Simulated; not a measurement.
# H6O7SiTi: a spread of methods and bases, part 2 of 2

Gaussian basis; the settings change from run to run. Earlier steps stand in the parts before.

## 6. wPBEh/pcseg-2

Set apart from the defaults: multiplicity 3, high accuracy, the search for lower states set to full.

in.yaml reads:

```yaml
crystal:
  periodic: [false, false, false]
  atoms:
    - {symbol: O, position_ang: [2.790510, 0.063373, -0.854158]}
    - {symbol: Si, position_ang: [1.317968, -0.629983, -0.761797]}
    - {symbol: O, position_ang: [0.948038, -1.410344, -2.150684]}
    - {symbol: O, position_ang: [1.372142, -1.610080, 0.532356]}
    - {symbol: O, position_ang: [0.141935, 0.492173, -0.573491]}
    - {symbol: Ti, position_ang: [-1.208527, 0.789796, 0.567529]}
    - {symbol: O, position_ang: [-0.872986, 2.241509, 1.559202]}
    - {symbol: O, position_ang: [-1.217363, -0.715003, 1.600362]}
    - {symbol: O, position_ang: [-2.781614, 0.975395, -0.270156]}
    - {symbol: H, position_ang: [3.026589, 0.438117, -1.703425]}
    - {symbol: H, position_ang: [1.370555, -2.259325, -2.286827]}
    - {symbol: H, position_ang: [0.569483, -1.613561, 1.070930]}
    - {symbol: H, position_ang: [-0.084662, 2.748409, 1.754977]}
    - {symbol: H, position_ang: [-1.975089, -1.251453, 1.839293]}
    - {symbol: H, position_ang: [-3.418878, 1.690176, -0.294709]}
basis:
  gaussian: {orbitals: pcseg-2}
magnetization: {spin_polarized: true, initial_magnetization: 2}
hamiltonian: {xc: {name: wPBEh}}
accuracy: high
scf: {lower_state_search: full}
output: {forces: true}
```

Launch:

```bash
dft run in.yaml --threads 4 --pin off --events-out ev --progress --plain --max-ram 41984MiB --backend cuda --devices 0, --max-vram 37GiB
```

Log, shortened:

```text
Functional definition: wPBEh
  name "wPBEh"
  cite "Heyd, Scuseria & Ernzerhof, J. Chem. Phys. 118, 8207 (2003) doi:10.1063/1.1564060"
  cite "Krukau, Vydrov, Izmaylov & Scuseria, J. Chem. Phys. 125, 224106 (2006) doi:10.1063/1.2404663"
  cite "Heyd & Scuseria, J. Chem. Phys. 120, 7274 (2004) doi:10.1063/1.1668634"
  cite "Ernzerhof & Perdew, J. Chem. Phys. 109, 3313 (1998) doi:10.1063/1.476928"
  cite "Perdew, Burke & Ernzerhof, Phys. Rev. Lett. 77, 3865 (1996) doi:10.1103/PhysRevLett.77.3865"
  parent pbe
[...]
7149 factors; integrals over basis functions are off by at most 9.3e-8 eV
144 factors; integrals over basis functions are off by at most 2.0e-9 eV
[...]
mean field -45412.32771663 eV, -1668.8722620048 hartree, gradient 9.2e-8 eV, S^2 2.011772; 17 other end points of the search recorded, 0 dependent functions left out
[...]
Atom 5 at    -1.208527     0.789796     0.567529 Å, force    -0.927733    -0.021891     0.593637 eV/Å
Atom 6 at    -0.872986     2.241509     1.559202 Å, force     0.536005     2.650468     1.527295 eV/Å
Atom 7 at    -1.217363    -0.715003     1.600362 Å, force     0.187356    -2.312150     1.185946 eV/Å
Atom 8 at    -2.781614     0.975395    -0.270156 Å, force    -2.568086     0.151339    -1.379454 eV/Å
Atom 9 at     3.026589     0.438117    -1.703425 Å, force    -0.014064    -0.003523     0.100976 eV/Å
Atom 10 at     1.370555    -2.259325    -2.286827 Å, force    -0.103280     0.044181    -0.002882 eV/Å
Atom 11 at     0.569483    -1.613561     1.070930 Å, force     0.088421     0.009083    -0.049676 eV/Å
Atom 12 at    -0.084662     2.748409     1.754977 Å, force     0.193427     0.011670     0.310158 eV/Å
Atom 13 at    -1.975089    -1.251453     1.839293 Å, force    -0.088032     0.037318     0.294040 eV/Å
Atom 14 at    -3.418878     1.690176    -0.294709 Å, force     0.061251     0.042682    -0.164440 eV/Å
Dipole moment:    -0.208651     0.183920     0.056359 e Å
```

It took 1.7 min on 1 × H100 (card shared with other runs) with 4 threads of AMD EPYC 7R13, shared host; peak host memory 1.8 GiB.

Largest force 3.652 eV/Å, dipole 1.36 D, ⟨S²⟩ 2.012.

## 7. B3LYP/aug-pcseg-2

This run has multiplicity 3, atoms shaken by 0.03 Å, D3(BJ) with three-body dispersion.

in.yaml reads:

```yaml
crystal:
  periodic: [false, false, false]
  atoms:
    - {symbol: O, position_ang: [2.769618, 0.069683, -0.876268]}
    - {symbol: Si, position_ang: [1.302325, -0.659153, -0.754186]}
    - {symbol: O, position_ang: [0.921990, -1.400038, -2.148799]}
    - {symbol: O, position_ang: [1.418547, -1.603372, 0.553640]}
    - {symbol: O, position_ang: [0.158107, 0.472878, -0.550870]}
    - {symbol: Ti, position_ang: [-1.251285, 0.821905, 0.580756]}
    - {symbol: O, position_ang: [-0.900102, 2.254770, 1.555593]}
    - {symbol: O, position_ang: [-1.234061, -0.674131, 1.608795]}
    - {symbol: O, position_ang: [-2.773778, 0.971488, -0.251122]}
    - {symbol: H, position_ang: [3.073692, 0.434348, -1.715498]}
    - {symbol: H, position_ang: [1.381636, -2.307437, -2.311626]}
    - {symbol: H, position_ang: [0.570285, -1.614096, 1.085481]}
    - {symbol: H, position_ang: [-0.106830, 2.752215, 1.733883]}
    - {symbol: H, position_ang: [-1.911843, -1.266768, 1.867370]}
    - {symbol: H, position_ang: [-3.381036, 1.716897, -0.295392]}
basis:
  gaussian: {orbitals: aug-pcseg-2}
magnetization: {spin_polarized: true, initial_magnetization: 2}
hamiltonian: {xc: {name: B3LYP}, dispersion: d3bjatm}
```

Same command.

Log, shortened:

```text
Functional definition: B3LYP
  name "B3LYP"
  cite "Stephens, Devlin, Chabalowski & Frisch, J. Phys. Chem. 98, 11623 (1994) doi:10.1021/j100096a001"
  cite "Becke, Phys. Rev. A 38, 3098 (1988) doi:10.1103/PhysRevA.38.3098"
  cite "Lee, Yang & Parr, Phys. Rev. B 37, 785 (1988) doi:10.1103/PhysRevB.37.785"
  cite "Vosko, Wilk & Nusair, Can. J. Phys. 58, 1200 (1980) doi:10.1139/p80-159"
[...]
2626 factors; their error is unknown
[...]
mean field -45435.25776699 eV, -1669.7149258129 hartree, gradient 8.6e-6 eV, S^2 2.010302; 10 other end points of the search recorded, 0 dependent functions left out
reference -45435.25819131 eV, -1669.7149414064 hartree; 50, 48 occupied and 541, 543 virtual orbitals, 2626 factors
Total energy: -45435.92420264 eV, -1669.7394168714 hartree
```

It took 52 s on 1 × H100 (card shared with other runs) with 4 threads of AMD EPYC 7R13, shared host; peak host memory 1.4 GiB.

⟨S²⟩ 2.010.

## 8. CAM-B3LYP/6-31G*

This run has charge +1, multiplicity 2, a grid of angular degree 23.

in.yaml reads:

```yaml
crystal:
  periodic: [false, false, false]
  atoms:
    - {symbol: O, position_ang: [2.790510, 0.063373, -0.854158]}
    - {symbol: Si, position_ang: [1.317968, -0.629983, -0.761797]}
    - {symbol: O, position_ang: [0.948038, -1.410344, -2.150684]}
    - {symbol: O, position_ang: [1.372142, -1.610080, 0.532356]}
    - {symbol: O, position_ang: [0.141935, 0.492173, -0.573491]}
    - {symbol: Ti, position_ang: [-1.208527, 0.789796, 0.567529]}
    - {symbol: O, position_ang: [-0.872986, 2.241509, 1.559202]}
    - {symbol: O, position_ang: [-1.217363, -0.715003, 1.600362]}
    - {symbol: O, position_ang: [-2.781614, 0.975395, -0.270156]}
    - {symbol: H, position_ang: [3.026589, 0.438117, -1.703425]}
    - {symbol: H, position_ang: [1.370555, -2.259325, -2.286827]}
    - {symbol: H, position_ang: [0.569483, -1.613561, 1.070930]}
    - {symbol: H, position_ang: [-0.084662, 2.748409, 1.754977]}
    - {symbol: H, position_ang: [-1.975089, -1.251453, 1.839293]}
    - {symbol: H, position_ang: [-3.418878, 1.690176, -0.294709]}
basis:
  gaussian: {orbitals: "6-31G*", final_grid: {core_spheres: 8, valence_spheres: 7, degree: 23}}
total_charge: 1
magnetization: {spin_polarized: true, initial_magnetization: 1}
hamiltonian: {xc: {name: CAM-B3LYP}}
```

Launch:

```bash
dft run in.yaml --threads 4 --pin off --events-out ev --progress --plain --max-ram 41984MiB --backend cpu
```

Log, shortened:

```text
Functional definition: CAM-B3LYP
  name "CAM-B3LYP"
  cite "Yanai, Tew & Handy, Chem. Phys. Lett. 393, 51 (2004) doi:10.1016/j.cplett.2004.06.011"
  cite "Iikura, Tsuneda, Yanai & Hirao, J. Chem. Phys. 115, 3540 (2001) doi:10.1063/1.1383587"
  cite "Becke, Phys. Rev. A 38, 3098 (1988) doi:10.1103/PhysRevA.38.3098"
  cite "Lee, Yang & Parr, Phys. Rev. B 37, 785 (1988) doi:10.1103/PhysRevB.37.785"
  cite "Vosko, Wilk & Nusair, Can. J. Phys. 58, 1200 (1980) doi:10.1139/p80-159"
[...]
  # Exact exchange under (alpha + beta erf(omega r))/r, Becke's under what is left of 1/r.
[...]
1600 factors; integrals over basis functions are off by at most 8.8e-4 eV
438 factors; integrals over basis functions are off by at most 6.5e-5 eV
[...]
mean field -45413.94520743 eV, -1668.9317036956 hartree, gradient 6.6e-6 eV, S^2 0.763525; 6 other end points of the search recorded, 0 dependent functions left out
reference -45413.94539779 eV, -1668.9317106909 hartree; 49, 48 occupied and 123, 124 virtual orbitals, 1600 factors
Total energy: -45413.94539779 eV, -1668.9317106909 hartree
```

It took 24 s on 4 threads of AMD EPYC 7R13, shared host; peak memory 1.1 GiB.

⟨S²⟩ 0.764.

## 9. CCSD(T)/def2-TZVPP

Set apart from the defaults: coordinates scaled by 1.25.

in.yaml reads:

```yaml
crystal:
  periodic: [false, false, false]
  atoms:
    - {symbol: O, position_ang: [3.488138, 0.079216, -1.067698]}
    - {symbol: Si, position_ang: [1.647460, -0.787478, -0.952246]}
    - {symbol: O, position_ang: [1.185048, -1.762930, -2.688355]}
    - {symbol: O, position_ang: [1.715178, -2.012600, 0.665445]}
    - {symbol: O, position_ang: [0.177419, 0.615216, -0.716864]}
    - {symbol: Ti, position_ang: [-1.510659, 0.987245, 0.709411]}
    - {symbol: O, position_ang: [-1.091233, 2.801886, 1.949003]}
    - {symbol: O, position_ang: [-1.521704, -0.893754, 2.000453]}
    - {symbol: O, position_ang: [-3.477017, 1.219244, -0.337696]}
    - {symbol: H, position_ang: [3.783237, 0.547646, -2.129281]}
    - {symbol: H, position_ang: [1.713193, -2.824156, -2.858534]}
    - {symbol: H, position_ang: [0.711853, -2.016951, 1.338662]}
    - {symbol: H, position_ang: [-0.105828, 3.435511, 2.193721]}
    - {symbol: H, position_ang: [-2.468861, -1.564316, 2.299117]}
    - {symbol: H, position_ang: [-4.273598, 2.112720, -0.368387]}
basis:
  gaussian: {orbitals: def2-TZVPP}
hamiltonian: {xc: {name: HF}}
correlation: {method: ccsd_t}
```

Launch:

```bash
dft run in.yaml --threads 4 --pin off --events-out ev --progress --plain --max-ram 41984MiB --backend cuda --devices 0, --max-vram 37GiB
```

Log, shortened:

```text
Functional definition: HF
  name "HF"
  cite "Fock, Z. Phys. 61, 126 (1930) doi:10.1007/BF01340294"
  parent pbe
[...]
2553 factors; integrals over basis functions are off by at most 1.4e-3 eV
[...]
mean field -45300.36682569 eV, -1664.7577751527 hartree, gradient 3.0e-6 eV, S^2 0.000000; 0 other end points of the search recorded, 0 dependent functions left out; unrestricted orbitals would lower it
[...]
unrestricted determinant -45302.56052326 eV, -1664.8383920513 hartree, S^2 1.0039
17 core orbitals not correlated: weight in the atoms' cores, before any rotation towards them, 1.000 or more for the frozen orbitals, at most 0.000 for the correlated occupied ones
reference -45300.36682569 eV, -1664.7577751527 hartree; 32, 32 occupied and 358, 358 virtual orbitals, 2553 factors
second order -65.20478013 eV of doubles, -0.00000000 eV of singles
cycle   1  -59.11639858 eV  change     6.1e0 eV  update   5.7e-1
[...]
cycle  22  -63.85462919 eV  change   -7.9e-6 eV  update   2.0e-5
perturbative correction -4.16332180 eV, -0.1529992542 hartree
Total energy: -45368.38477668 eV, -1667.2573887473 hartree
```

Wall time 2.2 min (1 × H100 (card shared with other runs) with 4 threads of AMD EPYC 7R13, shared host); peak host memory 2.3 GiB.

T1 0.041 (high: a single determinant is a poor start).

## 10. The runs in one table

```tsv
level	charge	multiplicity	geometry	functions	energy (eV)	time
PBEsol/STO-3G	0	1	shaken	68	-44782.686	2.6 s
CCSD/x2c-TZVPPall	0	1	relaxed	407	-45528.157	16 s
wB97/pcseg-2	1	2	relaxed	384	-45425.520	39 s
PBE/x2c-TZVPPall	-1	2	scaled	407	-45558.419	18 s
wPBEh/pcseg-2	0	3	relaxed	384	-45412.328	1.7 min
B3LYP/aug-pcseg-2	0	3	shaken	591	-45435.924	52 s
CAM-B3LYP/6-31G*	1	2	relaxed	172	-45413.945	24 s
CCSD(T)/def2-TZVPP	0	1	scaled	407	-45368.385	2.2 min
```

## 11. What came out

What follows sums up all 2 parts.

| quantity | value |
| --- | --- |
| runs | 8 |
| quickest | PBEsol/STO-3G, 2.6 s |
| slowest | CCSD(T)/def2-TZVPP, 2.2 min |

In words: The runs differ in state or geometry as well as level, so their energies can't be set against each other. Run time spans a factor of 52, from PBEsol/STO-3G to CCSD(T)/def2-TZVPP. The jobs differ in tasks and options as well as level.
